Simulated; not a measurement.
**Ionisation of Sn⁺: one atom, several choices of exchange strength α**

How much does the choice of exchange strength α matter for taking an electron from Sn⁺? Both Sn⁺ ([Kr] 4d10 5s2 5p1) and Sn²⁺ ([Kr] 4d10 5s2) are run for each choice.

Program: a radial shooting solver on a logarithmic mesh, Libxc functionals. Level of theory: scalar-relativistic Kohn-Sham, spin-polarised, spherical densities, finite nucleus; open shells are filled with parallel spins first. These are calculated values, not measurements, unless marked.

### 1 The system

| Property | Result |
| --- | --- |
| element | tin (Z = 50) |
| charge | +1 |
| electrons | 49 |
| configuration | [Kr] 4d10 5s2 5p1 |
| ion | Sn²⁺, [Kr] 4d10 5s2 |
| choices | α = 0.593; α = 0.667; α = 0.725; α = 0.87; α = 0.953; α = 0.983; α = 0.993 |

The outer shells:

Sn⁺
```
[Kr] core
4d [↑↓][↑↓][↑↓][↑↓][↑↓]
5s [↑↓]
5p [↑ ][  ][  ]
```

Sn²⁺
```
[Kr] core
4d [↑↓][↑↓][↑↓][↑↓][↑↓]
5s [↑↓]
```

### 2 α = 0.593: Sn⁺

Input:

```text
Z 50
configuration [Kr] 4d10 5s2 5p1
relativity scalar-relativistic
functional xalpha 0.593
spin polarised
nucleus finite rms 4.6519 fm
c 137.035999084
```

### 3 α = 0.593: Sn²⁺

Changes since step 2:

```diff
@@ -1,3 +1,3 @@
 Z 50
-configuration [Kr] 4d10 5s2 5p1
+configuration [Kr] 4d10 5s2
 relativity scalar-relativistic
```

### 4 α = 0.667: Sn⁺

Input:

```text
Z 50
configuration [Kr] 4d10 5s2 5p1
relativity scalar-relativistic
functional xalpha 0.667
spin polarised
nucleus finite rms 4.6519 fm
c 137.035999084
```

### 5 α = 0.667: Sn²⁺

Changes since step 4:

```diff
@@ -1,3 +1,3 @@
 Z 50
-configuration [Kr] 4d10 5s2 5p1
+configuration [Kr] 4d10 5s2
 relativity scalar-relativistic
```

### 6 α = 0.725: Sn⁺

Input:

```text
Z 50
configuration [Kr] 4d10 5s2 5p1
relativity scalar-relativistic
functional xalpha 0.725
spin polarised
nucleus finite rms 4.6519 fm
c 137.035999084
```

### 7 α = 0.725: Sn²⁺

Changes since step 6:

```diff
@@ -1,3 +1,3 @@
 Z 50
-configuration [Kr] 4d10 5s2 5p1
+configuration [Kr] 4d10 5s2
 relativity scalar-relativistic
```

### 8 α = 0.87: Sn⁺

Input:

```text
Z 50
configuration [Kr] 4d10 5s2 5p1
relativity scalar-relativistic
functional xalpha 0.87
spin polarised
nucleus finite rms 4.6519 fm
c 137.035999084
```

### 9 α = 0.87: Sn²⁺

Changes since step 8:

```diff
@@ -1,3 +1,3 @@
 Z 50
-configuration [Kr] 4d10 5s2 5p1
+configuration [Kr] 4d10 5s2
 relativity scalar-relativistic
```

### 10 α = 0.953: Sn⁺

Input:

```text
Z 50
configuration [Kr] 4d10 5s2 5p1
relativity scalar-relativistic
functional xalpha 0.953
spin polarised
nucleus finite rms 4.6519 fm
c 137.035999084
```

### 11 α = 0.953: Sn²⁺

Changes since step 10:

```diff
@@ -1,3 +1,3 @@
 Z 50
-configuration [Kr] 4d10 5s2 5p1
+configuration [Kr] 4d10 5s2
 relativity scalar-relativistic
```

### 12 α = 0.983: Sn⁺

Input:

```text
Z 50
configuration [Kr] 4d10 5s2 5p1
relativity scalar-relativistic
functional xalpha 0.983
spin polarised
nucleus finite rms 4.6519 fm
c 137.035999084
```

### 13 α = 0.983: Sn²⁺

Changes since step 12:

```diff
@@ -1,3 +1,3 @@
 Z 50
-configuration [Kr] 4d10 5s2 5p1
+configuration [Kr] 4d10 5s2
 relativity scalar-relativistic
```

### 14 α = 0.993: Sn⁺

Input:

```text
Z 50
configuration [Kr] 4d10 5s2 5p1
relativity scalar-relativistic
functional xalpha 0.993
spin polarised
nucleus finite rms 4.6519 fm
c 137.035999084
```

### 15 α = 0.993: Sn²⁺

Changes since step 14:

```diff
@@ -1,3 +1,3 @@
 Z 50
-configuration [Kr] 4d10 5s2 5p1
+configuration [Kr] 4d10 5s2
 relativity scalar-relativistic
```

Before running it: what results should come out? Wanted: for each run, exchange strength α; E(Sn⁺); Δ-SCF; −ε(HOMO); <r> HOMO; error.

As calculated:

```
exchange strength α  E(Sn⁺) (hartree)  Δ-SCF (eV)  −ε(HOMO) (eV)  <r> HOMO (bohr)  error (eV)
          α = 0.593       -6149.64995      12.778          9.289            2.996       -1.86
          α = 0.667       -6166.80237      13.424          9.916            2.931       -1.21
          α = 0.725       -6180.27859      13.942         10.421            2.882       -0.69
           α = 0.87       -6214.09368      15.277         11.733            2.770       +0.64
          α = 0.953       -6233.52991      16.068         12.516            2.711       +1.43
          α = 0.983       -6240.56936      16.358         12.804            2.691       +1.72
          α = 0.993       -6242.91754      16.455         12.901            2.684       +1.82
```

**Reading.** The NIST Atomic Spectra Database lists 14.633 eV (measured). Nearest is α = 0.87 (+0.64 eV off), farthest α = 0.593 (-1.86 eV). The ionisation energies span 3.68 eV, the total energies of Sn⁺ 2538 eV: most of the change in the total cancels in the difference. α = 2/3 is LDA exchange; there is no correlation term. The tabulated value is met near α = 0.80. Open shells are spherical and high-spin; term and fine-structure splittings are not resolved. Spin-orbit splitting is averaged out at the scalar-relativistic level.

**Sources of the measured values.**

From NIST Atomic Spectra Database: ionisation energy of Sn⁺ 14.6331 eV.

Run times: 14 timed runs behind this took 0.24 to 0.27 s of wall time each (median 0.25 s), on one thread (processor not recorded).
